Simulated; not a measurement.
# C6H16F2GeN2: single points with varied inputs

How do the results and run time of C6H16F2GeN2 respond when the settings are drawn wide?

Computed with an electronic-structure code, Gaussian basis. Level: the settings change from run to run.

### Step 1. The relaxed structure

An earlier PBE0-D4 in a triple-zeta def2 set relaxation fixed the geometry.

SMILES `CC[N](C)[Ge]([F])([F])[N](C)CC`, 27 atoms, charge 0, spin multiplicity 1.

Atoms are counted from 1 here; the program's logs count them from 0.

Bond lengths: C1–C2 1.519 Å, C1–H12 1.092 Å, C1–H13 1.092 Å, C1–H14 1.093 Å, C2–N3 1.452 Å, C2–H15 1.092 Å, C2–H16 1.100 Å, N3–C4 1.446 Å, N3–Ge5 1.789 Å, C4–H17 1.095 Å, C4–H18 1.092 Å, C4–H19 1.099 Å, Ge5–F6 1.733 Å, Ge5–F7 1.733 Å, Ge5–N8 1.792 Å, N8–C9 1.448 Å, N8–C10 1.453 Å, C9–H20 1.099 Å and more. Angles: C2–C1–H12 110.5°, C2–C1–H13 111.9°, C2–C1–H14 110.2°, H12–C1–H13 108.3°, H12–C1–H14 108.3°, H13–C1–H14 107.5°, C1–C2–N3 113.0°, C1–C2–H15 109.1°, C1–C2–H16 109.7°, N3–C2–H15 108.6°, N3–C2–H16 109.5°, H15–C2–H16 106.7°, C2–N3–C4 115.8°, C2–N3–Ge5 121.3°, C4–N3–Ge5 119.9°, N3–C4–H17 111.4°, N3–C4–H18 110.3°, N3–C4–H19 111.7° and more.

As a file:

```tsv
atom	x (Å)	y (Å)	z (Å)
C1	-1.4188	3.1762	-0.0299
C2	-0.3086	2.6175	0.8435
N3	-0.2212	1.1685	0.7938
C4	-1.2759	0.4502	1.4735
Ge5	1.3207	0.3427	0.4184
F6	2.2258	1.4650	-0.5435
F7	2.3838	0.0896	1.7630
N8	1.0689	-1.2770	-0.3058
C9	2.1086	-2.2819	-0.2354
C10	0.1297	-1.4196	-1.4052
C11	-0.7902	-2.6187	-1.2547
H12	-1.2602	2.8991	-1.0744
H13	-2.4012	2.8098	0.2759
H14	-1.4397	4.2666	0.0368
H15	0.6461	3.0356	0.5179
H16	-0.4575	2.9411	1.8843
H17	-2.2469	0.6179	0.9955
H18	-1.0805	-0.6234	1.4477
H19	-1.3603	0.7527	2.5264
H20	2.6769	-2.3478	-1.1737
H21	2.8044	-2.0480	0.5703
H22	1.6860	-3.2696	-0.0266
H23	0.6743	-1.4927	-2.3590
H24	-0.4757	-0.5099	-1.4621
H25	-0.2344	-3.5583	-1.2458
H26	-1.3631	-2.5545	-0.3269
H27	-1.4928	-2.6614	-2.0904
```

### Step 2. B3LYP5/def2-TZVPP

This run has relativity set to scalar, high accuracy, the search for lower states set to full.

File in.yaml:

```yaml
crystal:
  periodic: [false, false, false]
  atoms:
    - {symbol: C, position_ang: [-1.418792, 3.176217, -0.029884]}
    - {symbol: C, position_ang: [-0.308587, 2.617491, 0.843496]}
    - {symbol: N, position_ang: [-0.221170, 1.168493, 0.793758]}
    - {symbol: C, position_ang: [-1.275870, 0.450187, 1.473530]}
    - {symbol: Ge, position_ang: [1.320735, 0.342672, 0.418443]}
    - {symbol: F, position_ang: [2.225780, 1.464955, -0.543533]}
    - {symbol: F, position_ang: [2.383812, 0.089615, 1.763014]}
    - {symbol: N, position_ang: [1.068920, -1.276978, -0.305757]}
    - {symbol: C, position_ang: [2.108614, -2.281887, -0.235403]}
    - {symbol: C, position_ang: [0.129734, -1.419561, -1.405247]}
    - {symbol: C, position_ang: [-0.790237, -2.618703, -1.254726]}
    - {symbol: H, position_ang: [-1.260198, 2.899064, -1.074361]}
    - {symbol: H, position_ang: [-2.401162, 2.809781, 0.275896]}
    - {symbol: H, position_ang: [-1.439722, 4.266637, 0.036783]}
    - {symbol: H, position_ang: [0.646107, 3.035588, 0.517881]}
    - {symbol: H, position_ang: [-0.457520, 2.941052, 1.884329]}
    - {symbol: H, position_ang: [-2.246935, 0.617889, 0.995492]}
    - {symbol: H, position_ang: [-1.080503, -0.623433, 1.447706]}
    - {symbol: H, position_ang: [-1.360345, 0.752716, 2.526354]}
    - {symbol: H, position_ang: [2.676896, -2.347823, -1.173683]}
    - {symbol: H, position_ang: [2.804445, -2.047981, 0.570261]}
    - {symbol: H, position_ang: [1.685979, -3.269618, -0.026558]}
    - {symbol: H, position_ang: [0.674343, -1.492695, -2.358973]}
    - {symbol: H, position_ang: [-0.475679, -0.509916, -1.462076]}
    - {symbol: H, position_ang: [-0.234358, -3.558285, -1.245763]}
    - {symbol: H, position_ang: [-1.363093, -2.554492, -0.326920]}
    - {symbol: H, position_ang: [-1.492792, -2.661386, -2.090358]}
basis:
  gaussian: {orbitals: def2-TZVPP}
hamiltonian: {xc: {name: B3LYP5}, pseudopotentials: {relativity: scalar}}
accuracy: high
scf: {lower_state_search: full}
output: {forces: true}
```

The run is started by

```bash
$ dft run in.yaml --threads 11 --pin off --events-out ev --progress --plain --max-ram 174080MiB --backend cuda --devices 0, --max-vram 75GiB
```

Standard output, cut to the lines that bear on the results:

```text
Functional definition: B3LYP5
  name "B3LYP5"
  cite "Stephens, Devlin, Chabalowski & Frisch, J. Phys. Chem. 98, 11623 (1994) doi:10.1021/j100096a001"
  cite "Becke, Phys. Rev. A 38, 3098 (1988) doi:10.1103/PhysRevA.38.3098"
  cite "Lee, Yang & Parr, Phys. Rev. B 37, 785 (1988) doi:10.1103/PhysRevB.37.785"
  cite "Vosko, Wilk & Nusair, Can. J. Phys. 58, 1200 (1980) doi:10.1139/p80-159"
[...]
10627 factors; integrals over basis functions are off by at most 2.5e-7 eV
[...]
mean field -71888.88800874 eV, -2641.8679062827 hartree, gradient 5.1e-8 eV, S^2 0.000000; 0 other end points of the search recorded, 0 dependent functions left out
[...]
reference -71888.88807543 eV, -2641.8679087334 hartree; 58, 58 occupied and 524, 524 virtual orbitals, 10627 factors
Total energy: -71888.88807543 eV, -2641.8679087334 hartree
Relativity: scalar
Atom 0 at    -1.418792     3.176217    -0.029884 Å, force    -0.186894     0.126409    -0.139355 eV/Å
Atom 1 at    -0.308587     2.617491     0.843496 Å, force     0.208724     0.258045     0.132614 eV/Å
Atom 2 at    -0.221170     1.168493     0.793758 Å, force     0.114700    -0.066384    -0.090667 eV/Å
Atom 3 at    -1.275870     0.450187     1.473530 Å, force    -0.216044    -0.224663     0.167101 eV/Å
Atom 4 at     1.320735     0.342672     0.418443 Å, force    -0.269691    -0.127002    -0.044807 eV/Å
[...]
Atom 11 at    -1.260198     2.899064    -1.074361 Å, force    -0.021064     0.025599     0.033613 eV/Å
Atom 12 at    -2.401162     2.809781     0.275896 Å, force     0.033534     0.031417    -0.027103 eV/Å
Atom 13 at    -1.439722     4.266637     0.036783 Å, force    -0.008127    -0.031214    -0.010061 eV/Å
Atom 14 at     0.646107     3.035588     0.517881 Å, force    -0.066532    -0.011309     0.029366 eV/Å
Atom 15 at    -0.457520     2.941052     1.884329 Å, force     0.007150     0.002561    -0.037598 eV/Å
Atom 16 at    -2.246935     0.617889     0.995492 Å, force     0.034519    -0.012814     0.037672 eV/Å
Atom 17 at    -1.080503    -0.623433     1.447706 Å, force    -0.037771     0.070253     0.023346 eV/Å
Atom 18 at    -1.360345     0.752716     2.526354 Å, force    -0.014164    -0.016908    -0.027725 eV/Å
Atom 19 at     2.676896    -2.347823    -1.173683 Å, force    -0.006097    -0.014184     0.033411 eV/Å
Atom 20 at     2.804445    -2.047981     0.570261 Å, force    -0.029476    -0.030640    -0.051222 eV/Å
Atom 21 at     1.685979    -3.269618    -0.026558 Å, force     0.036197     0.038270    -0.012640 eV/Å
Atom 22 at     0.674343    -1.492695    -2.358973 Å, force    -0.028328     0.002781     0.023681 eV/Å
Atom 23 at    -0.475679    -0.509916    -1.462076 Å, force     0.039138    -0.076212    -0.023676 eV/Å
Atom 24 at    -0.234358    -3.558285    -1.245763 Å, force    -0.044732     0.031606    -0.002161 eV/Å
Atom 25 at    -1.363093    -2.554492    -0.326920 Å, force     0.012150    -0.021186    -0.046127 eV/Å
Atom 26 at    -1.492792    -2.661386    -2.090358 Å, force     0.014910    -0.008411     0.028121 eV/Å
Dipole moment:    -0.592757    -0.243672    -0.139769 e Å
```

Wall time 12 s (1 × H100 with 11 threads of AMD EPYC 7R13, shared host); peak host memory 3 GiB.

Largest force 0.358 eV/Å, dipole 3.15 D.

### Step 3. LC-wPBE/pcseg-2

This run has atoms shaken by 0.08 Å, a grid of angular degree 11.

File in.yaml:

```yaml
crystal:
  periodic: [false, false, false]
  atoms:
    - {symbol: C, position_ang: [-1.331239, 3.202706, 0.127579]}
    - {symbol: C, position_ang: [-0.136373, 2.570292, 0.981299]}
    - {symbol: N, position_ang: [-0.163465, 1.086550, 0.735158]}
    - {symbol: C, position_ang: [-1.309098, 0.476466, 1.470372]}
    - {symbol: Ge, position_ang: [1.333266, 0.386801, 0.423978]}
    - {symbol: F, position_ang: [2.234659, 1.513318, -0.495377]}
    - {symbol: F, position_ang: [2.447123, -0.011840, 1.770550]}
    - {symbol: N, position_ang: [1.060205, -1.274554, -0.218623]}
    - {symbol: C, position_ang: [2.036712, -2.414515, -0.267569]}
    - {symbol: C, position_ang: [0.234576, -1.368223, -1.251992]}
    - {symbol: C, position_ang: [-0.771016, -2.686222, -1.198551]}
    - {symbol: H, position_ang: [-1.255652, 2.903770, -1.077353]}
    - {symbol: H, position_ang: [-2.384891, 2.893929, 0.272147]}
    - {symbol: H, position_ang: [-1.457705, 4.254557, 0.093776]}
    - {symbol: H, position_ang: [0.705627, 3.069947, 0.641217]}
    - {symbol: H, position_ang: [-0.491328, 2.969785, 1.868888]}
    - {symbol: H, position_ang: [-2.177651, 0.593753, 0.913857]}
    - {symbol: H, position_ang: [-1.088726, -0.802341, 1.550201]}
    - {symbol: H, position_ang: [-1.458891, 0.808577, 2.630386]}
    - {symbol: H, position_ang: [2.762653, -2.390104, -1.097666]}
    - {symbol: H, position_ang: [2.665448, -2.162168, 0.743280]}
    - {symbol: H, position_ang: [1.816722, -3.330865, 0.016417]}
    - {symbol: H, position_ang: [0.785861, -1.421890, -2.363343]}
    - {symbol: H, position_ang: [-0.527782, -0.446828, -1.524432]}
    - {symbol: H, position_ang: [-0.292857, -3.562334, -1.231299]}
    - {symbol: H, position_ang: [-1.503570, -2.655030, -0.166055]}
    - {symbol: H, position_ang: [-1.521207, -2.550363, -1.937470]}
basis:
  gaussian: {orbitals: pcseg-2, final_grid: {core_spheres: 5, valence_spheres: 4, degree: 11}}
hamiltonian: {xc: {name: LC-wPBE}}
output: {forces: true}
```

The command is unchanged.

Standard output, cut to the lines that bear on the results:

```text
Functional definition: LC-wPBE
  name "LC-wPBE"
  cite "Vydrov & Scuseria, J. Chem. Phys. 125, 234109 (2006) doi:10.1063/1.2409292"
  cite "Heyd & Scuseria, J. Chem. Phys. 120, 7274 (2004) doi:10.1063/1.1668634"
  cite "Ernzerhof & Perdew, J. Chem. Phys. 109, 3313 (1998) doi:10.1063/1.476928"
  cite "Perdew, Burke & Ernzerhof, Phys. Rev. Lett. 77, 3865 (1996) doi:10.1103/PhysRevLett.77.3865"
  parent pbe
[...]
2778 factors; their error is unknown
942 factors; integrals over basis functions are off by at most 2.0e-5 eV
[...]
mean field -71404.39583864 eV, -2624.0631474321 hartree, gradient 5.9e-5 eV, S^2 0.000000; 0 other end points of the search recorded, 0 dependent functions left out
[...]
reference -71404.39583865 eV, -2624.0631474325 hartree; 58, 58 occupied and 509, 509 virtual orbitals, 2778 factors
Total energy: -71404.39583865 eV, -2624.0631474325 hartree
[...]
Atom 17 at    -1.088726    -0.802341     1.550201 Å, force    -0.712506     4.010073    -0.322452 eV/Å
Atom 18 at    -1.458891     0.808577     2.630386 Å, force     0.610259    -0.456205    -3.045635 eV/Å
Atom 19 at     2.762653    -2.390104    -1.097666 Å, force    -0.640352     0.123457     0.044827 eV/Å
Atom 20 at     2.665448    -2.162168     0.743280 Å, force    -0.848126    -0.564585    -2.633187 eV/Å
Atom 21 at     1.816722    -3.330865     0.016417 Å, force    -2.576636    -4.449126     0.583022 eV/Å
Atom 22 at     0.785861    -1.421890    -2.363343 Å, force    -1.074421    -0.199117     2.598448 eV/Å
Atom 23 at    -0.527782    -0.446828    -1.524432 Å, force     2.031484    -1.976482     1.435492 eV/Å
Atom 24 at    -0.292857    -3.562334    -1.231299 Å, force     1.854446    -3.347252    -0.243147 eV/Å
Atom 25 at    -1.503570    -2.655030    -0.166055 Å, force     2.510304    -0.046140    -2.661525 eV/Å
Atom 26 at    -1.521207    -2.550363    -1.937470 Å, force    -0.364356    -0.209362    -1.144388 eV/Å
Dipole moment:    -0.641270    -0.015985    -0.018810 e Å
```

It took 3.1 s on 1 × H100 with 11 threads of AMD EPYC 7R13, shared host.

Largest force 9.402 eV/Å, dipole 3.08 D.

### Step 4. RPBE/aug-cc-pVDZ

This run has charge +1, multiplicity 2, restricted open-shell orbitals, D4 dispersion, relativity set to none.

File in.yaml:

```yaml
crystal:
  periodic: [false, false, false]
  atoms:
    - {symbol: C, position_ang: [-1.418792, 3.176217, -0.029884]}
    - {symbol: C, position_ang: [-0.308587, 2.617491, 0.843496]}
    - {symbol: N, position_ang: [-0.221170, 1.168493, 0.793758]}
    - {symbol: C, position_ang: [-1.275870, 0.450187, 1.473530]}
    - {symbol: Ge, position_ang: [1.320735, 0.342672, 0.418443]}
    - {symbol: F, position_ang: [2.225780, 1.464955, -0.543533]}
    - {symbol: F, position_ang: [2.383812, 0.089615, 1.763014]}
    - {symbol: N, position_ang: [1.068920, -1.276978, -0.305757]}
    - {symbol: C, position_ang: [2.108614, -2.281887, -0.235403]}
    - {symbol: C, position_ang: [0.129734, -1.419561, -1.405247]}
    - {symbol: C, position_ang: [-0.790237, -2.618703, -1.254726]}
    - {symbol: H, position_ang: [-1.260198, 2.899064, -1.074361]}
    - {symbol: H, position_ang: [-2.401162, 2.809781, 0.275896]}
    - {symbol: H, position_ang: [-1.439722, 4.266637, 0.036783]}
    - {symbol: H, position_ang: [0.646107, 3.035588, 0.517881]}
    - {symbol: H, position_ang: [-0.457520, 2.941052, 1.884329]}
    - {symbol: H, position_ang: [-2.246935, 0.617889, 0.995492]}
    - {symbol: H, position_ang: [-1.080503, -0.623433, 1.447706]}
    - {symbol: H, position_ang: [-1.360345, 0.752716, 2.526354]}
    - {symbol: H, position_ang: [2.676896, -2.347823, -1.173683]}
    - {symbol: H, position_ang: [2.804445, -2.047981, 0.570261]}
    - {symbol: H, position_ang: [1.685979, -3.269618, -0.026558]}
    - {symbol: H, position_ang: [0.674343, -1.492695, -2.358973]}
    - {symbol: H, position_ang: [-0.475679, -0.509916, -1.462076]}
    - {symbol: H, position_ang: [-0.234358, -3.558285, -1.245763]}
    - {symbol: H, position_ang: [-1.363093, -2.554492, -0.326920]}
    - {symbol: H, position_ang: [-1.492792, -2.661386, -2.090358]}
basis:
  gaussian: {orbitals: aug-cc-pVDZ}
total_charge: 1
magnetization: {spin_polarized: false, initial_magnetization: 1}
hamiltonian: {xc: {name: RPBE}, dispersion: d4, pseudopotentials: {relativity: none}}
```

The command is unchanged.

Standard output, cut to the lines that bear on the results:

```text
Functional definition: RPBE
  name "RPBE"
  cite "Hammer, Hansen & Nørskov, Phys. Rev. B 59, 7413 (1999) doi:10.1103/PhysRevB.59.7413"
  cite "Perdew, Burke & Ernzerhof, Phys. Rev. Lett. 77, 3865 (1996) doi:10.1103/PhysRevLett.77.3865"
[...]
3709 factors; their error is unknown
[...]
mean field -71407.40855453 eV, -2624.1738626991 hartree, gradient 2.0e-5 eV, S^2 0.750000; 2 other end points of the search recorded, 0 dependent functions left out
reference -71407.40867300 eV, -2624.1738670526 hartree; 58, 57 occupied and 352, 353 virtual orbitals, 3709 factors
Total energy: -71409.73105347 eV, -2624.2592129608 hartree
```

Run time: 6 s. Hardware: 1 × H100 with 11 threads of AMD EPYC 7R13, shared host.

### Step 5. PBE-QIDH/cc-pVDZ

in.yaml: that of step 4 with these lines changed.

```diff
@@ -31,5 +31,3 @@
 basis:
-  gaussian: {orbitals: aug-cc-pVDZ}
-total_charge: 1
-magnetization: {spin_polarized: false, initial_magnetization: 1}
-hamiltonian: {xc: {name: RPBE}, dispersion: d4, pseudopotentials: {relativity: none}}
+  gaussian: {orbitals: cc-pVDZ}
+hamiltonian: {xc: {name: PBE-QIDH}}
```

The run is started by

```bash
$ dft run in.yaml --threads 11 --pin off --events-out ev --progress --plain --max-ram 174080MiB --backend cpu
```

Standard output, cut to the lines that bear on the results:

```text
Functional definition: PBE-QIDH
  name "PBE-QIDH"
  cite "Brémond, Sancho-García, Pérez-Jiménez & Adamo, J. Chem. Phys. 141, 031101 (2014) doi:10.1063/1.4890314"
  cite "Perdew, Burke & Ernzerhof, Phys. Rev. Lett. 77, 3865 (1996) doi:10.1103/PhysRevLett.77.3865"
[...]
2326 factors; integrals over basis functions are off by at most 1.3e-3 eV
[...]
mean field -71361.00623764 eV, -2622.4686090061 hartree, gradient 8.5e-6 eV, S^2 0.000000; 0 other end points of the search recorded, 0 dependent functions left out
19 core orbitals not correlated: weight in the atoms' cores, before any rotation towards them, 1.000 or more for the frozen orbitals, at most 0.000 for the correlated occupied ones
reference -71361.00625381 eV, -2622.4686096002 hartree; 39, 39 occupied and 189, 189 virtual orbitals, 2326 factors
second order -52.05029392 eV of doubles, -0.00000000 eV of singles
Total energy: -71378.35635178 eV, -2623.1062139404 hartree
```

Run time: 4.9 s. Hardware: 11 threads of AMD EPYC 7R13, shared host.

### Step 6. LC-wPBE/aug-cc-pVTZ

Options: multiplicity 3, a point charge of 0.50 e beside it.

in.yaml: that of step 5 with these lines changed.

```diff
@@ -31,3 +31,5 @@
 basis:
-  gaussian: {orbitals: cc-pVDZ}
-hamiltonian: {xc: {name: PBE-QIDH}}
+  gaussian: {orbitals: aug-cc-pVTZ, point_charges: [{charge: 0.50, position_ang: [5.784, 0.317, -0.980]}]}
+magnetization: {spin_polarized: true, initial_magnetization: 2}
+hamiltonian: {xc: {name: LC-wPBE}}
+output: {forces: true}
```

The run is started by

```bash
$ dft run in.yaml --threads 11 --pin off --events-out ev --progress --plain --max-ram 174080MiB --backend cuda --devices 0, --max-vram 75GiB
```

Standard output, cut to the lines that bear on the results:

```text
Functional definition: LC-wPBE
  name "LC-wPBE"
  cite "Vydrov & Scuseria, J. Chem. Phys. 125, 234109 (2006) doi:10.1063/1.2409292"
  cite "Heyd & Scuseria, J. Chem. Phys. 120, 7274 (2004) doi:10.1063/1.1668634"
  cite "Ernzerhof & Perdew, J. Chem. Phys. 109, 3313 (1998) doi:10.1063/1.476928"
  cite "Perdew, Burke & Ernzerhof, Phys. Rev. Lett. 77, 3865 (1996) doi:10.1103/PhysRevLett.77.3865"
  parent pbe
[...]
3463 factors; their error is unknown
1798 factors; integrals over basis functions are off by at most 2.9e-5 eV
[...]
mean field -71404.01769842 eV, -2624.0492510353 hartree, gradient 1.5e-5 eV, S^2 2.005504; 6 other end points of the search recorded, 0 dependent functions left out
[...]
reference -71404.01769848 eV, -2624.0492510376 hartree; 59, 57 occupied and 828, 830 virtual orbitals, 3463 factors
Total energy: -71404.01769848 eV, -2624.0492510376 hartree
[...]
Atom 17 at    -1.080503    -0.623433     1.447706 Å, force    -0.067016    -0.044305     0.096361 eV/Å
Atom 18 at    -1.360345     0.752716     2.526354 Å, force     0.070809    -0.095247    -0.152296 eV/Å
Atom 19 at     2.676896    -2.347823    -1.173683 Å, force    -0.239471     0.266523    -0.033855 eV/Å
Atom 20 at     2.804445    -2.047981     0.570261 Å, force    -0.001089     0.149069    -0.074408 eV/Å
Atom 21 at     1.685979    -3.269618    -0.026558 Å, force    -0.250038     0.074862    -0.172578 eV/Å
Atom 22 at     0.674343    -1.492695    -2.358973 Å, force     0.285279    -0.013534     0.390914 eV/Å
Atom 23 at    -0.475679    -0.509916    -1.462076 Å, force     0.122310    -0.038592     0.104092 eV/Å
Atom 24 at    -0.234358    -3.558285    -1.245763 Å, force    -0.052270     0.096095    -0.042755 eV/Å
Atom 25 at    -1.363093    -2.554492    -0.326920 Å, force     0.011224     0.009326    -0.130030 eV/Å
Atom 26 at    -1.492792    -2.661386    -2.090358 Å, force     0.160965     0.155926     0.091169 eV/Å
Dipole moment:    -3.996823    -1.142117     0.358215 e Å
```

It took 22 s on 1 × H100 with 11 threads of AMD EPYC 7R13, shared host; peak host memory 2.2 GiB.

Largest force 4.950 eV/Å, dipole 20.04 D, ⟨S²⟩ 2.006.

(Part 1 of 2 ends here.)
